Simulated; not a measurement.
# KSrRe4: one candidate of a structure search, part 2 of 2

Where does this trial cell of KSrRe4 go when cell and atoms are let free?

DFT PBE, scalar-relativistic, plane waves, PAW. The steps go on from the part before.

**4. Spin check on a coarse mesh**

File input.yaml:

```yaml
crystal:
  lattice:
    - [0.0, 3.9030785498, 3.9030785498]
    - [3.9030785498, 0.0, 3.9030785498]
    - [3.9030785498, 3.9030785498, 0.0]
  atoms:
    - { symbol: K, position: [0.25, 0.25, 0.25] }
    - { symbol: Sr, position: [0.0, 0.0, 0.0] }
    - { symbol: Re, position: [0.6247516798, 0.6247516798, 0.1257449606], spin: 1.0 }
    - { symbol: Re, position: [0.6247516798, 0.1257449606, 0.6247516798], spin: 1.0 }
    - { symbol: Re, position: [0.1257449606, 0.6247516798, 0.6247516798], spin: 1.0 }
    - { symbol: Re, position: [0.6247516798, 0.6247516798, 0.6247516798], spin: 1.0 }
basis:
  ecutwfc: 420
kpoints:
  mp_grid: { grid: [4, 4, 4] }
hamiltonian:
  xc: pbe
scf:
  occupations: { method: gaussian, width: 0.1 }
  lower_state_search: "off"
output:
  forces: true
  stress: true
  eigenvalues: true
  populations: true
magnetization:
  spin_polarized: true
```

Command:

```bash
> dft run input.yaml --threads 1 --pin off --max-ram 2560MiB --backend cpu --events-out ev --progress --plain --runs-dir out
```

Output (excerpt; [...] marks lines left out):

```text
[...]
SCF converged after 15 iterations
Magnetization: -0.0000 μB (39.5000 up, 39.5000 down)
Absolute magnetization: 0.0000 μB (∫|ρ↑−ρ↓|, with the PAW one-centre terms)
Spin contamination: 0.0000 ħ² per cell (⟨S²⟩ above its minimum at these occupations)
[...]
        0.000000      -0.000000      -0.040079
  P = ⅓ Tr σ = -0.0401 GPa (-0.401 kbar)
--- Band table (eV; the first three rows and the last of 16) ---
[...]
--- Löwdin populations: 6 sites ---
  site symbol       q [e]    m [muB]
     0      K      8.5563    -0.0000
     1     Sr      8.5786    -0.0000
     2     Re     15.1911    -0.0000
     3     Re     15.1911    -0.0000
     4     Re     15.1911    -0.0000
     5     Re     15.1911    -0.0000
  spilling = 0.013932 (of n_electrons = 79.000000)
```

Run time: 13 s. Hardware: 1 thread of Intel Xeon Platinum 8259CL at 2.50GHz (Skylake/Cascade Lake), shared host; peak memory 0.46 GiB.

Site by site:

| atom | Löwdin electrons |
| --- | --- |
| K1 | 8.56 |
| Sr2 | 8.58 |
| Re3 | 15.19 |
| Re4 | 15.19 |
| Re5 | 15.19 |
| Re6 | 15.19 |

The Löwdin counts miss 1.10 of the 79 electrons, which the atomic orbitals do not span, so they are no charges.

The same cell is solved with trial moments on Re. The largest site moment that stays is 0.00 μB and the cell's total 0.00 μB. The workflow keeps spin only above 0.25 μB on a site, so the next run goes without spin.

**5. Relaxation on the finer mesh**

The end of the coarse run is made exact in the group found at a tolerance of 0.06 Å and reduced to its primitive cell.

File input.yaml:

```yaml
crystal:
  lattice:
    - [0.0, 3.9030785498, 3.9030785498]
    - [3.9030785498, 0.0, 3.9030785498]
    - [3.9030785498, 3.9030785498, 0.0]
  atoms:
    - { symbol: K, position: [0.25, 0.25, 0.25] }
    - { symbol: Sr, position: [0.0, 0.0, 0.0] }
    - { symbol: Re, position: [0.6247516798, 0.6247516798, 0.1257449606] }
    - { symbol: Re, position: [0.6247516798, 0.1257449606, 0.6247516798] }
    - { symbol: Re, position: [0.1257449606, 0.6247516798, 0.6247516798] }
    - { symbol: Re, position: [0.6247516798, 0.6247516798, 0.6247516798] }
basis:
  ecutwfc: 420
kpoints:
  mp_grid: { grid: [8, 8, 8] }
hamiltonian:
  xc: pbe
scf:
  occupations: { method: gaussian, width: 0.1 }
output:
  forces: true
  stress: true
  eigenvalues: true
relax:
  adjacent_minimum: "off"
  f_tol: 0.01
  max_steps: 80
  cell: { stress_tol: 0.05 }
```

Command:

```bash
> dft run input.yaml --threads 1 --pin off --max-ram 2560MiB --backend cpu --events-out ev --progress --plain --runs-dir out
```

Output:

```text
Warning: RAYON_NUM_THREADS=1 ignored (pool sized by the plan → 1); use --threads N
[... 10 set-up lines as earlier in the session ...]
Crystal: 6 atoms, lattice volume = 118.919 Å³
Basis set: ecut = 420 eV, 2277 PW (Γ), exchange–correlation on 80×80×80 points (8 copies of the dense FFT grid, shifted against one another)
Bands: 48, of which v1, the nominal top of the filled ones, is band 40 counted from 1 (39 counted from 0)
[... 1 set-up line as earlier in the session ...]
Space group: F-43m (ITA 216), of the structure as read, at distance tolerance 4.9e-5 Å
k-points: 29 of 512 (time reversal used)
[... 10 set-up lines as earlier in the session ...]
SCF iter   1: F=—  HF=-48548.443725 eV  |F-HF|=—  |Δ(HF+E_count)|=         —  Δρ=4.07e-3  dr2=3.91e-2  ethr=1.77e-3  ⟨swp⟩=6.4  Hψ=5333  notcnv=0
preconditioner: auto → Kerker (q_TF=auto, 2.549 Å⁻¹)  [metal: Δε(μ)=0.016 eV  Ē_g=7.184 eV  σ=0.100 eV  W_gap=0.09  n_scr=26 (ndim 8)  ℏωp=22.3 eV  f_vac=0.000  D(μ)=5.47/eV (n_scr^D=58)]
SCF iter   2: F=—  HF=-48548.443755 eV  |F-HF|=—  |Δ(HF+E_count)|=   2.99e-5  Δρ=2.22e-3  dr2=1.21e-2  ethr=4.95e-5  ⟨swp⟩=1.9  Hψ=1927  notcnv=0  defer=1
SCF iter   3: F=—  HF=-48548.441311 eV  |F-HF|=—  |Δ(HF+E_count)|=   2.44e-3  Δρ=5.36e-4  dr2=9.67e-4  ethr=1.53e-5  ⟨swp⟩=2.0  Hψ=1703  notcnv=0  defer=1
SCF iter   4: F=—  HF=-48548.441037 eV  |F-HF|=—  |Δ(HF+E_count)|=   2.74e-4  Δρ=1.75e-4  dr2=3.87e-5  ethr=1.22e-6  ⟨swp⟩=2.0  Hψ=1766  notcnv=0  defer=1
SCF iter   5: F=—  HF=-48548.441050 eV  |F-HF|=—  |Δ(HF+E_count)|=   1.37e-5  Δρ=4.64e-5  dr2=4.34e-6  ethr=4.90e-8  ⟨swp⟩=2.3  Hψ=1924  notcnv=0  defer=1
SCF iter   6: F=—  HF=-48548.441050 eV  |F-HF|=—  |Δ(HF+E_count)|=   1.87e-7  Δρ=1.13e-5  dr2=2.65e-7  ethr=5.49e-9  ⟨swp⟩=2.0  Hψ=1896  notcnv=0  defer=1
SCF iter   7: F=-48548.441050 eV  HF=-48548.441050 eV  |F-HF|=3.43e-8  |Δ(HF+E_count)|=   1.83e-9  Δρ=3.61e-6  dr2=4.59e-8  ethr=1.27e-10  ⟨swp⟩=9.5  Hψ=6146  notcnv=0
SCF 1 converged in 7 iterations: F = -48548.441050 eV  dr2 = 4.59e-8
relax step   1: F+E_penalty+E_count = -48548.44105020 eV  Δ(F+E_penalty+E_count) = +0.000e0 eV  max|allowed force component| = 1.620e-2 eV/Å  Δτ_max = 0.0000 Å  P = -0.195 GPa  Ω = 118.919 Å³  (7 SCF iters, dr2 threshold 1.00e-7 eV, accepted)
Crystal: 6 atoms, lattice volume = 118.484 Å³
[... 2 set-up lines as earlier in the session ...]
iter 1 solved again at ethr=2.25e-7 eV; its pass at ethr=3.10e-3 eV (dr2=1.77e-4 eV) is discarded
SCF iter   1: F=—  HF=-48548.441170 eV  |F-HF|=—  |Δ(HF+E_count)|=         —  Δρ=3.23e-4  dr2=2.18e-4  ethr=2.25e-7  ⟨swp⟩=2.1  Hψ=5864  notcnv=0
preconditioner: auto → Kerker (q_TF=auto, 2.550 Å⁻¹)  [metal: Δε(μ)=0.017 eV  Ē_g=7.235 eV  σ=0.100 eV  W_gap=0.10  n_scr=26 (ndim 8)  ℏωp=22.4 eV  f_vac=0.000  D(μ)=5.31/eV (n_scr^D=58)]
SCF iter   2: F=—  HF=-48548.441135 eV  |F-HF|=—  |Δ(HF+E_count)|=   3.48e-5  Δρ=1.83e-4  dr2=7.77e-5  ethr=2.25e-7  ⟨swp⟩=1.0  Hψ=1393  notcnv=0
SCF iter   3: F=—  HF=-48548.441116 eV  |F-HF|=—  |Δ(HF+E_count)|=   1.84e-5  Δρ=2.49e-5  dr2=2.08e-6  ethr=9.83e-8  ⟨swp⟩=2.0  Hψ=1832  notcnv=0
SCF iter   4: F=—  HF=-48548.441116 eV  |F-HF|=—  |Δ(HF+E_count)|=   6.18e-7  Δρ=9.75e-6  dr2=2.72e-7  ethr=2.64e-9  ⟨swp⟩=2.0  Hψ=1832  notcnv=0
iter 5 did not close the SCF: its close was put off for the readings that it lacked (scf_convergence_deferred on its scf_iter line)
SCF iter   5: F=-48548.441116 eV  HF=-48548.441116 eV  |F-HF|=1.10e-8  |Δ(HF+E_count)|=   9.41e-8  Δρ=2.63e-6  dr2=1.63e-8  ethr=3.45e-10  ⟨swp⟩=2.0  Hψ=2006  notcnv=0
SCF iter   6: F=-48548.441116 eV  HF=-48548.441116 eV  |F-HF|=7.20e-10  |Δ(HF+E_count)|=   4.64e-9  Δρ=7.04e-7  dr2=1.17e-9  ethr=2.06e-11  ⟨swp⟩=2.0  Hψ=4191  notcnv=0
SCF 2 converged in 6 iterations: F = -48548.441116 eV  dr2 = 1.17e-9
relax step   2: F+E_penalty+E_count = -48548.44111578 eV  Δ(F+E_penalty+E_count) = -6.558e-5 eV  max|allowed force component| = 1.098e-2 eV/Å  Δτ_max = 0.0022 Å  P = +0.338 GPa  Ω = 118.484 Å³  energy of the carried Pulay correction = +2.151e-4 eV  (6 SCF iters, dr2 threshold 9.47e-8 eV, rejected (line search))
Crystal: 6 atoms, lattice volume = 118.754 Å³
iter 1 solved again at ethr=5.61e-8 eV; its pass at ethr=3.10e-3 eV (dr2=4.43e-5 eV) is discarded
SCF iter   1: F=—  HF=-48548.441312 eV  |F-HF|=—  |Δ(HF+E_count)|=         —  Δρ=1.62e-4  dr2=5.65e-5  ethr=5.61e-8  ⟨swp⟩=2.2  Hψ=5857  notcnv=0
preconditioner: auto → Kerker (q_TF=auto, 2.549 Å⁻¹)  [metal: Δε(μ)=0.003 eV  Ē_g=7.227 eV  σ=0.100 eV  W_gap=0.02  n_scr=26 (ndim 8)  ℏωp=22.3 eV  f_vac=0.000  D(μ)=5.31/eV (n_scr^D=58)]
SCF iter   2: F=—  HF=-48548.441305 eV  |F-HF|=—  |Δ(HF+E_count)|=   7.22e-6  Δρ=9.21e-5  dr2=2.04e-5  ethr=5.61e-8  ⟨swp⟩=1.8  Hψ=1739  notcnv=0
SCF iter   3: F=—  HF=-48548.441298 eV  |F-HF|=—  |Δ(HF+E_count)|=   6.56e-6  Δρ=1.36e-5  dr2=6.11e-7  ethr=2.59e-8  ⟨swp⟩=2.0  Hψ=1831  notcnv=0
SCF iter   4: F=—  HF=-48548.441303 eV  |F-HF|=—  |Δ(HF+E_count)|=   4.99e-6  Δρ=5.27e-6  dr2=8.80e-8  ethr=7.74e-10  ⟨swp⟩=2.0  Hψ=1828  notcnv=0
SCF iter   5: F=—  HF=-48548.441303 eV  |F-HF|=—  |Δ(HF+E_count)|=   3.19e-8  Δρ=1.40e-6  dr2=4.50e-9  ethr=1.11e-10  ⟨swp⟩=2.0  Hψ=2008  notcnv=0
SCF iter   6: F=—  HF=-48548.441303 eV  |F-HF|=—  |Δ(HF+E_count)|=   1.10e-9  Δρ=3.62e-7  dr2=2.31e-10  ethr=5.70e-12  ⟨swp⟩=2.0  Hψ=1932  notcnv=0
SCF iter   7: F=-48548.441303 eV  HF=-48548.441303 eV  |F-HF|=1.46e-11  |Δ(HF+E_count)|=  3.64e-11  Δρ=1.13e-7  dr2=2.09e-11  ethr=1.00e-12  ⟨swp⟩=5.0  Hψ=4743  notcnv=0
SCF 3 converged in 7 iterations: F = -48548.441303 eV  dr2 = 2.09e-11
relax step   3: F+E_penalty+E_count = -48548.44130294 eV  Δ(F+E_penalty+E_count) = -2.527e-4 eV  max|allowed force component| = 1.446e-3 eV/Å  Δτ_max = 0.0012 Å  P = +0.006 GPa  Ω = 118.754 Å³  energy of the carried Pulay correction = +8.176e-5 eV  (7 SCF iters, accepted)
[... 1 set-up line as earlier in the session ...]
iter 1 solved again at ethr=6.93e-7 eV; its pass at ethr=3.10e-3 eV (dr2=5.47e-4 eV) is discarded
SCF iter   1: F=—  HF=-48548.441218 eV  |F-HF|=—  |Δ(HF+E_count)|=         —  Δρ=4.36e-6  dr2=6.85e-9  ethr=6.93e-7  ⟨swp⟩=3.3  Hψ=8860  notcnv=0
eigensolver tolerance schedule: the retry pair's looser diagonalisation over-reported the residual by 79879.81 of it (diagonalisation noise at an unbounded share of the residual, at the tolerance the schedule requests for it); recorded, not acted on — ethr = c·dr2/N_el stays at c = 1.0e-1
SCF iter   2: F=—  HF=-48548.441226 eV  |F-HF|=—  |Δ(HF+E_count)|=   7.24e-6  Δρ=2.03e-6  dr2=1.04e-9  ethr=8.68e-12  ⟨swp⟩=4.3  Hψ=4358  notcnv=0
SCF iter   3: F=—  HF=-48548.441226 eV  |F-HF|=—  |Δ(HF+E_count)|=  4.37e-11  Δρ=1.03e-6  dr2=3.10e-10  ethr=1.32e-12  ⟨swp⟩=2.0  Hψ=2429  notcnv=0
iter 4 did not close the SCF: its close was put off for the readings that it lacked (scf_convergence_deferred on its scf_iter line)
SCF iter   4: F=-48548.441226 eV  HF=-48548.441226 eV  |F-HF|=0.00e0  |Δ(HF+E_count)|=    0.00e0  Δρ=1.17e-7  dr2=2.11e-11  ethr=1.00e-12  ⟨swp⟩=1.7  Hψ=2198  notcnv=0
iter 5 did not close the SCF: its close was put off for the readings that it lacked (scf_convergence_deferred on its scf_iter line)
SCF iter   5: F=-48548.441226 eV  HF=-48548.441226 eV  |F-HF|=1.46e-11  |Δ(HF+E_count)|=    0.00e0  Δρ=5.76e-8  dr2=5.34e-12  ethr=1.00e-12  ⟨swp⟩=1.0  Hψ=1392  notcnv=0
iter 6 did not close the SCF: its close was put off for the readings that it lacked (scf_convergence_deferred on its scf_iter line)
SCF iter   6: F=-48548.441226 eV  HF=-48548.441226 eV  |F-HF|=7.28e-12  |Δ(HF+E_count)|=    0.00e0  Δρ=1.87e-8  dr2=5.43e-13  ethr=1.00e-12  ⟨swp⟩=1.0  Hψ=1392  notcnv=0
iter 7 did not close the SCF: its close was put off for the readings that it lacked (scf_convergence_deferred on its scf_iter line)
SCF iter   7: F=-48548.441226 eV  HF=-48548.441226 eV  |F-HF|=7.28e-12  |Δ(HF+E_count)|=    0.00e0  Δρ=6.49e-9  dr2=6.61e-14  ethr=1.00e-12  ⟨swp⟩=1.0  Hψ=1392  notcnv=0
SCF iter   8: F=-48548.441226 eV  HF=-48548.441226 eV  |F-HF|=1.46e-11  |Δ(HF+E_count)|=  1.46e-11  Δρ=5.56e-10  dr2=4.78e-16  ethr=1.00e-12  ⟨swp⟩=2.0  Hψ=3305  notcnv=0
SCF 4 converged in 8 iterations: F = -48548.441226 eV  dr2 = 4.78e-16
relax step   4: F+E_penalty+E_count = -48548.44122572 eV  Δ(F+E_penalty+E_count) = +7.722e-5 eV  max|allowed force component| = 1.446e-3 eV/Å  Δτ_max = 0.0000 Å  P = +0.006 GPa  Ω = 118.754 Å³  stress off target by 5.88e-3 GPa  SCF on the basis re-selected at this cell (its energy is not comparable with the rows above)  (8 SCF iters)
basis re-selected at this cell: Δ(F+E_penalty+E_count) = +7.722e-5 eV, ΔP = -0.000 GPa vs the last step (what re-selecting the basis moved, of the pressure what is left beyond the Pulay correction that the steps carried, after the strain that the cell walked since its last selection, with what the two solves' SCF thresholds leave and, on support functions, any second-order correction that the steps lacked; it is no measure of the basis error at this ecutwfc). This SCF's stress stands 5.88e-3 GPa from its target on what of the cell is left free (relax.cell.stress_tol is 5.00e-2 GPa) and its largest allowed force component is 1.45e-3 eV/Å (relax.f_tol is 1.00e-2 eV/Å): within both
SCF converged after 8 iterations
Free energy (F): -48548.441226 eV
Harris-Foulkes:  -48548.441226 eV  (|F-HF|=1.46e-11)
Internal energy: -48548.414666 eV  (E = F + TS)
E sigma→0 (E₀):  -48548.427946 eV
Entropy (-TS):   -0.026559 eV (-4.427 meV/atom)
Fermi energy:    15.376827 eV
--- Per-component energies (eV) ---
  E_band       = -788.290819
  E_kinetic    = 2652.600620
  E_local      = -5673.974423  (includes V_loc(G=0)·N_el)
  E_nonlocal   = 421.038612
  E_hartree    = 1996.377897
  E_xc         = -1917.363372
  E_vxc        = -1534.398338  (∫ρ·V_xc dr)
  E_paw        = -38114.806178  (= ΣΔE_a)
  E_vpaw       = -646.312767  (= ΣTr[D̂ρ^β])
  E_aug_tail   = -0.000318  (compensation charges beyond the density's cutoff)
  E_ewald      = -7912.287505
  E_smearing   = -0.026559  (= −TS)
  E_closure    = 0.000000  (closes the sum)
  Σ components = -48548.441226   (vs F -48548.441226, Δ=0.00e0)
--- Forces (eV/Å), atoms counted from 1 ---
  atom   1  K      0.00000000     0.00000000    -0.00000000
  atom   2  Sr    -0.00000000    -0.00000000     0.00000000
  atom   3  Re    -0.00144641    -0.00144641     0.00144641
  atom   4  Re    -0.00144641     0.00144641    -0.00144641
  atom   5  Re     0.00144641    -0.00144641    -0.00144641
  atom   6  Re     0.00144641     0.00144641     0.00144641
  max |Σ_I F_I| component: 4.97e-17 eV/Å
--- Stress (GPa, compression-positive) ---
        0.005877       0.000000       0.000000
        0.000000       0.005877       0.000000
        0.000000       0.000000       0.005877
  P = ⅓ Tr σ = 0.0059 GPa (0.059 kbar)
--- Band table (eV; the first three rows and the last of 29) ---
  k-point 0: bands = ["-64.3282", "-64.2537", "-64.2537", "-64.2537", "-26.8739", "-26.3855", "-26.3855", "-26.3855", "-26.2324", "-26.2324", "-25.8962", "-25.8962", "-25.8962", "-25.8324", "-25.8324", "-25.8324", "-18.2702", "-13.6726", "-0.5413", "-0.5413", "-0.5413", "2.5825", "2.5825", "2.5825", "7.7947", "10.8603", "11.0321", "11.0321", "11.0321", "12.5937", "12.5937", "13.1224", "13.1224", "13.1224", "16.3436", "16.3436", "16.3436", "16.5382", "16.5382", "16.5382", "16.5720", "16.5720", "17.2049", "17.2049", "17.2223", "17.2283", "17.2283", "17.2283"]
  k-point 1: bands = ["-64.3261", "-64.2558", "-64.2537", "-64.2537", "-26.8511", "-26.3799", "-26.3751", "-26.3751", "-26.2270", "-26.2270", "-25.9088", "-25.9088", "-25.8962", "-25.8645", "-25.8367", "-25.8367", "-18.2697", "-13.6726", "-0.5447", "-0.5410", "-0.5410", "2.5720", "2.5849", "2.5849", "7.9635", "10.9869", "11.1052", "11.1290", "11.1290", "12.6537", "12.6537", "13.0276", "13.1628", "13.1628", "15.9377", "16.0174", "16.0174", "16.2033", "16.2033", "16.5159", "16.5965", "16.5965", "16.6326", "17.1404", "17.1404", "17.3977", "17.6711", "17.6711"]
  k-point 2: bands = ["-64.3204", "-64.2615", "-64.2537", "-64.2537", "-26.7921", "-26.3589", "-26.3509", "-26.3509", "-26.2065", "-26.2065", "-25.9532", "-25.9500", "-25.9500", "-25.8962", "-25.8428", "-25.8428", "-18.2683", "-13.6725", "-0.5552", "-0.5402", "-0.5402", "2.5551", "2.5904", "2.5904", "8.4137", "11.1816", "11.3748", "11.3748", "11.4684", "12.7957", "12.8317", "12.8317", "13.3162", "13.3162", "15.1245", "15.3901", "15.4285", "15.4285", "15.5838", "15.5838", "16.4632", "16.5643", "16.5643", "17.1056", "17.1056", "17.6259", "18.1696", "18.1696"]
  k-point 28: bands = ["-64.2917", "-64.2904", "-64.2537", "-64.2537", "-26.5001", "-26.4931", "-26.2476", "-26.2466", "-26.1338", "-26.1281", "-26.1121", "-26.1085", "-25.9672", "-25.9671", "-25.9142", "-25.9141", "-18.2653", "-13.6721", "-0.5774", "-0.5597", "-0.5252", "2.5616", "2.5846", "2.6107", "10.5467", "10.5778", "12.3051", "12.3996", "12.8737", "12.9032", "12.9087", "13.0430", "13.4218", "13.5461", "13.7390", "13.9416", "14.2993", "14.3269", "14.5967", "14.7961", "15.7485", "15.7749", "15.7946", "15.8086", "17.2178", "17.2633", "18.3074", "18.3747"]
--- Relaxed structure (3 steps of the walk, 2 accepted, 1 SCFs on fresh bases) ---
  F+E_penalty+E_count = -48548.44122572 eV   max|allowed force component| = 1.446e-3 eV/Å   (the final SCF, on the basis selected at the relaxed cell)
  cell:  # Å, volume = 118.7537 Å³
    - [-1.8343339318424127e-33, 3.9012677225369137, 3.9012677225369137]
    - [3.9012677225369137, -1.6305190505265886e-33, 3.9012677225369137]
    - [3.9012677225369137, 3.9012677225369137, -2.2419636944740594e-33]
  atoms:
    - { symbol: K, position: [0.25, 0.25, 0.25] }
    - { symbol: Sr, position: [-9.25937614502659e-21, 9.25937614502656e-21, 9.25937614502667e-21] }
    - { symbol: Re, position: [0.624840218669123, 0.624840218669123, 0.12547934399263116] }
    - { symbol: Re, position: [0.624840218669123, 0.12547934399263116, 0.6248402186691229] }
    - { symbol: Re, position: [0.12547934399263116, 0.624840218669123, 0.6248402186691229] }
    - { symbol: Re, position: [0.624840218669123, 0.624840218669123, 0.624840218669123] }
```

Wall time 56 s (1 thread of Intel Xeon Platinum 8259CL at 2.50GHz (Skylake/Cascade Lake), shared host); peak memory 0.51 GiB.

The steps of the relaxation:

```
step  energy from step 1 (eV/cell)  largest force component (eV/Å)  pressure (GPa)  volume (Å³)
   1                        0.0000                          0.0162           -0.19       118.92
   2                       -0.0001                          0.0110            0.34       118.48
   3                       -0.0003                          0.0014            0.01       118.75
   4                       -0.0002                          0.0014            0.01       118.75
```

Step 1 is the start. Step 4 repeats the geometry before it on a plane-wave basis chosen anew for that cell, so its energy need not be comparable with the rows above. Step 2 was tried and not accepted.

Lengths and angles in the start's conventional setting:

|  | before | after | change |
| --- | --- | --- | --- |
| a (Å) | 7.806 | 7.803 | 0.0 % |
| b (Å) | 7.806 | 7.803 | 0.0 % |
| c (Å) | 7.806 | 7.803 | 0.0 % |
| volume (Å³/atom) | 19.82 | 19.79 | -0.1 % |
| shortest distance (Å) | 2.754 | 2.755 | 0.0 % |
| space group (0.01 Å) | F-43m | F-43m | same |

Forces and stress were held to the start's 24 operations: a distortion of lower symmetry was not tested.

**6. Changed: occupations.method cold, occupations.width 0.2, dr2_threshold 1.0e-05**

File input.yaml:

```yaml
crystal:
  lattice:
    - [0.0, 3.9012677225, 3.9012677225]
    - [3.9012677225, 0.0, 3.9012677225]
    - [3.9012677225, 3.9012677225, 0.0]
  atoms:
    - { symbol: K, position: [0.25, 0.25, 0.25] }
    - { symbol: Sr, position: [0.0, 0.0, 0.0] }
    - { symbol: Re, position: [0.6248402187, 0.6248402187, 0.125479344] }
    - { symbol: Re, position: [0.6248402187, 0.125479344, 0.6248402187] }
    - { symbol: Re, position: [0.125479344, 0.6248402187, 0.6248402187] }
    - { symbol: Re, position: [0.6248402187, 0.6248402187, 0.6248402187] }
basis:
  ecutwfc: 420
kpoints:
  mp_grid: { grid: [8, 8, 8] }
hamiltonian:
  xc: pbe
scf:
  occupations: { method: cold, width: 0.2 }
  convergence: { dr2_threshold: 1.0e-05 }
output:
  forces: true
  eigenvalues: true
  stress: true
```

Command:

```bash
> dft run input.yaml --threads 1 --pin off --max-ram 2560MiB --backend cpu --events-out ev --progress --plain --runs-dir out
```

Output (excerpt; [...] marks lines left out):

```text
Warning: scf.convergence.dr2_threshold = 1e-5 eV is looser than this run's default, which is 1e-7 eV or tighter. The error in the forces grows as the threshold's square root, so leave the key out unless less accurate forces are enough
Warning: output.stress: scf.convergence.dr2_threshold = 1e-5 eV is looser than the 6e-10 eV advised for a printed stress (1e-10 eV for each atom of the cell: 6). What an SCF threshold leaves in a stress goes as its square root, and in the free energy as the threshold itself, and one [...]
Warning: RAYON_NUM_THREADS=1 ignored (pool sized by the plan → 1); use --threads N
[...]
[... 1 set-up line as earlier in the session ...]
[...]
Free energy (F): -48548.419482 eV
[...]
E sigma→0 (E₀):  -48548.424768 eV
Entropy (-TS):   0.015858 eV (2.643 meV/atom)
Fermi energy:    15.382141 eV
[...]
--- Forces (eV/Å), atoms counted from 1 ---
  atom   1  K      0.00000000    -0.00000000     0.00000000
  atom   2  Sr    -0.00000000    -0.00000000    -0.00000000
  atom   3  Re    -0.00316953    -0.00316953     0.00316953
  atom   4  Re    -0.00316953     0.00316953    -0.00316953
  atom   5  Re     0.00316953    -0.00316953    -0.00316953
  atom   6  Re     0.00316953     0.00316953     0.00316953
[...]
--- Stress (GPa, compression-positive) ---
       -0.058712       0.000000       0.000000
       -0.000000      -0.058712      -0.000000
        0.000000      -0.000000      -0.058712
  P = ⅓ Tr σ = -0.0587 GPa (-0.587 kbar)
--- Band table (eV; the first three rows and the last of 29) ---
[...]
```

Wall time 12 s (1 thread of Intel Xeon Platinum 8259CL at 2.50GHz (Skylake/Cascade Lake), shared host); peak memory 0.48 GiB.

| run | ending | energy change | pressure (GPa) | gap (eV) | force (eV/Å) | cycles | time |
| --- | --- | --- | --- | --- | --- | --- | --- |
| step 5 | converged | 0 | 0.0 | 0.00 | 0.00 | - | 56 s |
| variant | converged | +0.5 meV/atom (σ→0) | -0.1 | 0.00 | 0.01 | 5 | 12 s |

Changing the smearing and convergence setting moves the energy by +0.5 meV/atom (σ→0 values).

**7. Summary of results**

This closing draws on all 2 parts. Changes of volume or cell count from the first structure of part 1.

```
                              quantity                                                                      value
symmetry at the end (tolerance 0.05 Å)                                                space group F-43m (No. 216)
                     conventional cell  a = 7.803 Å, b = 7.803 Å, c = 7.803 Å, α = 90.00°, β = 90.00°, γ = 90.00°
                                volume                                                              19.79 Å³/atom
              energy over the elements                                                              +0.98 eV/atom
                       gap on the mesh                                                               none (metal)
```

The space group F-43m (No. 216) is kept, and the volume per atom shrinks by 11.7 % from the first guess. The formation energy is positive, so the separate elements lie lower. No finished test with a distortion of lower symmetry is shown, so the end may be a saddle point. Spin-orbit coupling is left out for Re. Other magnetic orders were not searched.
